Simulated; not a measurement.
# CH6OSSi2: single points with varied inputs, part 2 of 2

Gaussian basis; the settings change from run to run.

## (8) RPBE/pcseg-2

Set apart from the defaults: D3(BJ) with three-body dispersion, relativity set to none.

Input file in.yaml:

```yaml
crystal:
  periodic: [false, false, false]
  atoms:
    - {symbol: O, position_ang: [-0.846973, 1.277206, 1.471537]}
    - {symbol: Si, position_ang: [0.122753, 0.598572, 0.333688]}
    - {symbol: S, position_ang: [1.481544, 1.946487, -0.585713]}
    - {symbol: C, position_ang: [-0.766506, -0.620919, -0.752707]}
    - {symbol: Si, position_ang: [0.602293, -1.587577, 0.202722]}
    - {symbol: H, position_ang: [-0.407367, 1.722416, 2.199094]}
    - {symbol: H, position_ang: [0.526605, 2.730417, -1.122387]}
    - {symbol: H, position_ang: [-1.785638, -0.882762, -0.469387]}
    - {symbol: H, position_ang: [-0.658932, -0.533460, -1.831470]}
    - {symbol: H, position_ang: [1.716934, -2.135859, -0.607066]}
    - {symbol: H, position_ang: [0.080686, -2.571518, 1.182287]}
basis:
  gaussian: {orbitals: pcseg-2}
hamiltonian: {xc: {name: RPBE}, dispersion: d3bjatm, pseudopotentials: {relativity: none}}
output: {forces: true}
```

Run with:

```console
$ dft run in.yaml --threads 4 --pin off --events-out ev --progress --plain --max-ram 10444MiB
```

The log of the run:

```text
Functional definition: RPBE
  name "RPBE"
  cite "Hammer, Hansen & Nørskov, Phys. Rev. B 59, 7413 (1999) doi:10.1103/PhysRevB.59.7413"
  cite "Perdew, Burke & Ernzerhof, Phys. Rev. Lett. 77, 3865 (1996) doi:10.1103/PhysRevLett.77.3865"
  parameter kappa = 0.804
  parameter beta = 0.06672455060314922
  exchange = rpbe_x(kappa = kappa, mu = beta*pi^2/3)
  correlation = pbe_c(beta = beta)
1392 factors; their error is unknown
mean field evaluation 1: about -29757.2289 eV, gradient 8.9e1 eV
mean field evaluation 2: about -29680.5585 eV, gradient 1.9e2 eV
mean field evaluation 4: about -29772.4875 eV, gradient 2.5e1 eV
mean field evaluation 8: about -29773.9028 eV, gradient 2.0e-1 eV
mean field evaluation 16: about -29773.8385 eV, gradient 5.5e-3 eV
mean field -29773.83849466 eV, -1094.1683832462 hartree, gradient 2.0e-5 eV, S^2 0.000000; 0 other end points of the search recorded, 0 dependent functions left out
the calculation of the forces begins
reference -29773.83855165 eV, -1094.1683853406 hartree; 32, 32 occupied and 214, 214 virtual orbitals, 1392 factors
Total energy: -29775.76519200 eV, -1094.2391880675 hartree
Atom 0 at    -0.846973     1.277206     1.471537 Å, force    -0.655159     0.081275     0.172569 eV/Å
Atom 1 at     0.122753     0.598572     0.333688 Å, force     0.362542    -0.143250    -0.280871 eV/Å
Atom 2 at     1.481544     1.946487    -0.585713 Å, force     0.350780    -0.083389     0.020442 eV/Å
Atom 3 at    -0.766506    -0.620919    -0.752707 Å, force    -0.103454     0.008567    -0.081420 eV/Å
Atom 4 at     0.602293    -1.587577     0.202722 Å, force     0.100167     0.030138     0.043362 eV/Å
Atom 5 at    -0.407367     1.722416     2.199094 Å, force     0.212574     0.181140     0.301574 eV/Å
Atom 6 at     0.526605     2.730417    -1.122387 Å, force    -0.218440     0.132592    -0.096850 eV/Å
Atom 7 at    -1.785638    -0.882762    -0.469387 Å, force    -0.153522    -0.048431     0.065287 eV/Å
Atom 8 at    -0.658932    -0.533460    -1.831470 Å, force     0.043901     0.017025    -0.160396 eV/Å
Atom 9 at     1.716934    -2.135859    -0.607066 Å, force     0.131033    -0.065682    -0.100010 eV/Å
Atom 10 at     0.080686    -2.571518     1.182287 Å, force    -0.070421    -0.109984     0.116314 eV/Å
Dipole moment:    -0.088732     0.110498     0.082521 e Å
```

It took 2.6 s on 4 threads of Arm Neoverse V2, shared host; peak memory 0.33 GiB.

Largest force 0.682 eV/Å, dipole 0.79 D.

## (9) PBE0/aug-pcseg-2

This run has multiplicity 3, finite nuclei.

in.yaml: that of step 8 with these lines changed.

```diff
@@ -15,4 +15,5 @@
 basis:
-  gaussian: {orbitals: pcseg-2}
-hamiltonian: {xc: {name: RPBE}, dispersion: d3bjatm, pseudopotentials: {relativity: none}}
+  gaussian: {orbitals: aug-pcseg-2, nuclear_model: gaussian}
+magnetization: {spin_polarized: true, initial_magnetization: 2}
+hamiltonian: {xc: {name: PBE0}}
 output: {forces: true}
```

The command is unchanged.

The log of the run:

```text
Functional definition: PBE0
  name "PBE0"
  cite "Adamo & Barone, J. Chem. Phys. 110, 6158 (1999) doi:10.1063/1.478522"
  cite "Perdew, Burke & Ernzerhof, Phys. Rev. Lett. 77, 3865 (1996) doi:10.1103/PhysRevLett.77.3865"
  parent pbe
  parameter a = 0.25
  parameter kappa = 0.804
  parameter beta = 0.06672455060314922
  exchange = (1 - a)*pbe_x(kappa = kappa, mu = beta*pi^2/3) + a*exact_x
  correlation = pbe_c(beta = beta)
1784 factors; their error is unknown
mean field evaluation 1: about -29739.0924 eV, gradient 6.0e1 eV
mean field evaluation 2: about -29600.0934 eV, gradient 1.5e2 eV
mean field evaluation 4: about -29747.3915 eV, gradient 3.5e1 eV
mean field evaluation 8: about -29758.2171 eV, gradient 1.9e0 eV
mean field evaluation 16: about -29758.3016 eV, gradient 2.0e-1 eV
mean field evaluation 32: about -29758.4498 eV, gradient 2.2e-5 eV
mean field -29758.44982030 eV, -1093.6028598941 hartree, gradient 4.3e-6 eV, S^2 2.006358; 5 other end points of the search recorded, 0 dependent functions left out
the calculation of the forces begins
reference -29758.44990868 eV, -1093.6028631423 hartree; 33, 31 occupied and 347, 349 virtual orbitals, 1784 factors
Total energy: -29758.44990868 eV, -1093.6028631423 hartree
Atom 0 at    -0.846973     1.277206     1.471537 Å, force    -0.935511     0.274297    -0.015784 eV/Å
Atom 1 at     0.122753     0.598572     0.333688 Å, force    -1.540592     3.870546     0.946068 eV/Å
Atom 2 at     1.481544     1.946487    -0.585713 Å, force     0.535644     0.067305    -0.390206 eV/Å
Atom 3 at    -0.766506    -0.620919    -0.752707 Å, force     0.802449     0.130721     0.710684 eV/Å
Atom 4 at     0.602293    -1.587577     0.202722 Å, force     0.605535    -4.484492    -1.390830 eV/Å
Atom 5 at    -0.407367     1.722416     2.199094 Å, force     0.072050     0.094298    -0.008424 eV/Å
Atom 6 at     0.526605     2.730417    -1.122387 Å, force    -0.120372    -0.074256    -0.034409 eV/Å
Atom 7 at    -1.785638    -0.882762    -0.469387 Å, force     0.245411    -0.015414     0.394114 eV/Å
Atom 8 at    -0.658932    -0.533460    -1.831470 Å, force     0.475696     0.031017    -0.003048 eV/Å
Atom 9 at     1.716934    -2.135859    -0.607066 Å, force    -0.160764    -0.243007    -0.423244 eV/Å
Atom 10 at     0.080686    -2.571518     1.182287 Å, force     0.020455     0.348985     0.215080 eV/Å
Dipole moment:    -0.168346     0.167978     0.042992 e Å
```

Run time: 85 s. Hardware: 4 threads of Arm Neoverse V2, shared host; peak memory 2.7 GiB.

Largest force 4.734 eV/Å, dipole 1.16 D, ⟨S²⟩ 2.006.

## (10) B97M-V/def2-mTZVP

Set apart from the defaults: atoms shaken by 0.15 Å, finite nuclei.

Input file in.yaml:

```yaml
crystal:
  periodic: [false, false, false]
  atoms:
    - {symbol: O, position_ang: [-1.109249, 1.213278, 1.504443]}
    - {symbol: Si, position_ang: [0.096800, 0.533225, 0.445612]}
    - {symbol: S, position_ang: [1.504426, 1.783182, -0.918356]}
    - {symbol: C, position_ang: [-0.752182, -0.619832, -0.969367]}
    - {symbol: Si, position_ang: [0.657672, -1.413579, 0.149813]}
    - {symbol: H, position_ang: [-0.466196, 1.712739, 2.298491]}
    - {symbol: H, position_ang: [0.720726, 2.532754, -1.165326]}
    - {symbol: H, position_ang: [-1.689800, -0.883504, -0.634208]}
    - {symbol: H, position_ang: [-0.577551, -0.407380, -1.754694]}
    - {symbol: H, position_ang: [1.746645, -2.246540, -0.772320]}
    - {symbol: H, position_ang: [0.053911, -2.708964, 1.271404]}
basis:
  gaussian: {orbitals: def2-mTZVP, nuclear_model: gaussian}
hamiltonian: {xc: {name: B97M-V}}
```

The command is unchanged.

The log of the run:

```text
Functional definition: B97M-V
  name "B97M-V"
  cite "Mardirossian & Head-Gordon, J. Chem. Phys. 142, 074111 (2015) doi:10.1063/1.4907719"
  cite "Becke, J. Chem. Phys. 107, 8554 (1997) doi:10.1063/1.475007"
  cite "Vydrov & Van Voorhis, J. Chem. Phys. 133, 244103 (2010) doi:10.1063/1.3521275"
  # Of w^i u^j: cxij and so on, Table III.
  parameter cx00 = 1.000
  parameter cx01 = 1.308
  parameter cx02 = 1.901
  parameter cx10 = 0.416
  parameter cx11 = 3.070
  parameter css00 = 1.000
  parameter css02 = -1.855
  parameter css10 = -5.668
  parameter css32 = -20.497
  parameter css42 = -20.364
  parameter cos00 = 1.000
  parameter cos01 = 1.573
  parameter cos03 = -6.298
  parameter cos10 = 2.535
  parameter cos32 = -6.427
  parameter b = 6.0
  parameter c = 0.01
  gx(w, u) = cx00 + cx01*u + cx02*u^2 + (cx10 + cx11*u)*w
  gss(w, u) = css00 + css02*u^2 + css10*w + (css32*w^3 + css42*w^4)*u^2
  gos(w, u) = cos00 + cos01*u + cos03*u^3 + cos10*w + cos32*w^3*u^2
  exchange = spin_sum(e_x_unif_s*gx(b97_w, b97_u_x))
  correlation = spin_sum(e_c_pw_mod_same_spin*gss(b97_w, b97_u_same))
      + integral(e_c_pw_mod_opposite_spin*gos(b97_w_opposite, b97_u_opposite)) + vv10(b, c)
1254 factors; their error is unknown
mean field evaluation 1: about -29746.1265 eV, gradient 8.4e1 eV
mean field evaluation 2: about -29670.6037 eV, gradient 1.6e2 eV
mean field evaluation 4: about -29760.6263 eV, gradient 2.1e1 eV
mean field evaluation 8: about -29761.7978 eV, gradient 1.4e-1 eV
mean field evaluation 16: about -29761.7673 eV, gradient 1.3e-3 eV
mean field -29761.76728936 eV, -1093.7247746336 hartree, gradient 1.4e-5 eV, S^2 0.000000; 0 other end points of the search recorded, 0 dependent functions left out
reference -29761.76735716 eV, -1093.7247771250 hartree; 32, 32 occupied and 95, 95 virtual orbitals, 1254 factors
Total energy: -29761.76735716 eV, -1093.7247771250 hartree
```

Run time: 6 s. Hardware: 4 threads of Arm Neoverse V2, shared host; peak memory 0.25 GiB.

## (11) All runs side by side

| level | charge | multiplicity | geometry | functions | energy (eV) | time |
| --- | --- | --- | --- | --- | --- | --- |
| wB97/pcseg-2 | -1 | 2 | relaxed | 246 | -29773.708 | 41 s |
| CAM-B3LYP/ANO-RCC-VTZP | 0 | 1 | relaxed | 246 | -29840.252 | 9.5 s |
| revPBE0/def2-SVPD | 1 | 2 | relaxed, point charge | 166 | -29746.404 | 2.6 s |
| wB97X/def2-mTZVPP | 0 | 1 | relaxed | 154 | -29774.071 | 23 s |
| PBE/aug-cc-pVTZ | 0 | 1 | shaken | 380 | -29759.290 | 50 s |
| r2SCAN50/def2-mTZVP | 0 | 1 | relaxed | 127 | -29769.578 | 3.4 s |
| RPBE/pcseg-2 | 0 | 1 | relaxed | 246 | -29775.765 | 2.6 s |
| PBE0/aug-pcseg-2 | 0 | 3 | relaxed | 380 | -29758.450 | 85 s |
| B97M-V/def2-mTZVP | 0 | 1 | shaken | 127 | -29761.767 | 6 s |

## (12) What came out

What follows sums up all 2 parts.

| quantity | value |
| --- | --- |
| runs | 9 |
| quickest | RPBE/pcseg-2, 2.6 s |
| slowest | PBE0/aug-pcseg-2, 85 s |
| spread of total energies, same state and geometry | 70.7 eV |
| dipole, same state and geometry | 0.67 to 0.79 D |

In words: PBE0/aug-pcseg-2 took 33 times as long as RPBE/pcseg-2. The jobs differ in tasks and options as well as level. Total energies at one charge and spin differ by 71 eV between levels, so only differences within one level mean anything. Some of these runs are scalar-relativistic and others not, which shifts the totals of all-electron atoms past neon by several eV an atom and more; core potentials, where a basis has them, take the core out of the total altogether. At the PBE0-D4/def2-TZVP geometry and in the same state, the sound runs without point charges leave forces up to 0.68 eV/Å (RPBE/pcseg-2), against 3.5 eV/Å where the atoms were moved. At that geometry and state the dipole changes by 18 % between the lowest and highest value.
